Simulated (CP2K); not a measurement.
Cu3O2:

```
Cu O
1.0
     4.65622    0.00000    0.00000
     1.14053    4.51437    0.00000
    -2.89837   -2.25719    2.86093
Cu O
3 2
Cartesian
  0.0000 0.0000 0.0000
  2.3281 0.0000 1.4305
  0.5703 2.2572 1.4305
  0.8789 -1.1286 1.4305
  -0.8789 1.1286 1.4305
```

The cell comes from a database or a generator and needn't be the stable form of this composition.

Base run:

* Program: CP2K 2026.2
* Functional: PBEsol
* Potentials or basis: POTENTIAL_UZH Cu GTH-PBE-q11, O GTH-PBE-q6; TZVP-MOLOPT-PBE-GTH basis
* Density cutoff: 8163 eV
* k mesh: 9 × 9 × 9
* Occupations: fermi-dirac, width 0.05 eV
* Spin: no spin polarisation

Its results: band gap on the k mesh none (metal or under the smearing width); pressure -3.5 GPa.

The run is repeated on the same cell with these changes: functional from PBEsol to PBE. What comes out?

Band gap on the k mesh none (metal or under the smearing width); pressure 2.9 GPa.

PBE binds less tightly than PBEsol, so the same cell stands under more pressure.

Caveats: the basis of atomic orbitals isn't converged, which shifts pressures, moduli and gaps; an odd number of electrons without spin polarisation forces a metal; a magnetic or distorted state may lie lower; the run has no spin polarisation; semilocal functionals often make such compounds metallic where correlation or magnetic order opens a gap, which also shifts bond lengths; the potentials were made for another functional, which shifts forces and pressure (some runs).

Wall time of the runs with 5 atoms in the input: PBE band structure, 2.3 min; PBEsol band structure, 2.3 min. They ran on 3 MPI ranks of Arm Neoverse V2. Launch command: `OMP_NUM_THREADS=1 mpirun -n 3 cp2k.psmp -i cu3o2_bands.inp -o cu3o2_bands.out`. This isn't a like-for-like benchmark. The hosts were shared with other jobs, which can slow a run.
